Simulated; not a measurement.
# SrTiO3: the cell at several levels of theory

How does the equilibrium cell of SrTiO3 (database structure) depend on the functional? It is relaxed with PBE, r2SCAN, PBEsol and LDA.

Code: an electronic-structure code. PAW datasets, plane waves, zero pressure. Spin-unpolarised throughout; all numbers are computed.

### Step 1. The cell

Space group Pm-3m (No. 221), cubic; a = 3.913 Å in the conventional setting, 11.98 Å³ an atom. Around Sr lie 12 O at 2.77 Å; around Ti lie 6 O at 1.96 Å; around O lie 2 Ti at 1.96 Å and 4 Sr at 2.77 Å.

Coordinates:

```xyz
5
Lattice="3.9127 0.0000 0.0000 0.0000 3.9127 0.0000 0.0000 0.0000 3.9127" Properties=species:S:1:pos:R:3 pbc="T T T"
Sr    0.0000    0.0000    0.0000
Ti    1.9564    1.9564    1.9564
O     1.9564    0.0000    1.9564
O     1.9564    1.9564    0.0000
O     0.0000    1.9564    1.9564
```

### Step 2. Relaxing with PBE

The input, input.yaml:

```yaml
crystal:
  lattice:
    - [3.91270131, 0.0, 0.0]
    - [0.0, 3.91270131, 0.0]
    - [0.0, 0.0, 3.91270131]
  atoms:
    - { symbol: Sr, position: [0.0, 0.0, 0.0] }
    - { symbol: Ti, position: [0.5, 0.5, 0.5] }
    - { symbol: O, position: [0.5, 0.0, 0.5] }
    - { symbol: O, position: [0.5, 0.5, 0.0] }
    - { symbol: O, position: [0.0, 0.5, 0.5] }
kpoints:
  mp_grid: { grid: [6, 6, 6] }
hamiltonian:
  xc: pbe
scf:
  occupations: { method: fermi_dirac, width: 0.02 }
relax:
  f_tol: 0.005
  cell: {}
output:
  write_density: true
  write_potential: true
  elf: true
  volumetric_format: npy
```

The run is started by

```
$ dft run input.yaml --threads 4 --pin off --max-ram 5529MiB --backend cpu --events-out ev --progress --plain --runs-dir out
```

Further steps of the session: Relaxation with r2SCAN; Relaxing with PBEsol; Relaxation with LDA.

**Question.** What will these runs give? Wanted: for each run, a; volume; space group; SCF geometries.

The runs gave:

```
 level  a (Å)  volume (Å³/atom)  space group  SCF geometries
   PBE  3.936            12.199        Pm-3m               6
r2SCAN  3.907            11.926        Pm-3m               4
PBEsol  3.891            11.783        Pm-3m               6
   LDA  3.854            11.451        Pm-3m               6
```

What this shows: The first relaxation changed the volume by +1.8 % from the start. The volume runs from LDA (least) to PBE (most), a spread of 6.5 %, or 2.1 % in length if all axes shared it alike. A measured a is 3.9036 Å (powder; “Influence of Metal Oxide Particles on Bandgap of 1D Photocatalysts Based on SrTiO3/PAN Fibers”, 2020, pmc:7559362); the misses are PBE +0.8 %, r2SCAN +0.1 %, PBEsol -0.3 %, LDA -1.3 %. 2 values of this kind are on record (3.9036 to 3.9052 Å); this one was drawn at random. The calculation is for a static lattice, without the thermal expansion and zero-point motion that a measured cell holds.

**Sources of the measured values.**

“Influence of Metal Oxide Particles on Bandgap of 1D Photocatalysts Based on SrTiO3/PAN Fibers”, 2020, pmc:7559362 reports, for a powder of SrTiO3: lattice constant a 3.9036 Å.

Wall-clock times with 5 atoms in the input: LDA relaxation, 3.3 s; PBEsol relaxation, 3.5 s; PBE relaxation, 4.4 s; r2SCAN relaxation, 5.5 s. They ran on 4 threads of Arm Neoverse V1. This isn't a like-for-like benchmark. The hosts were shared, and the program was a development build.
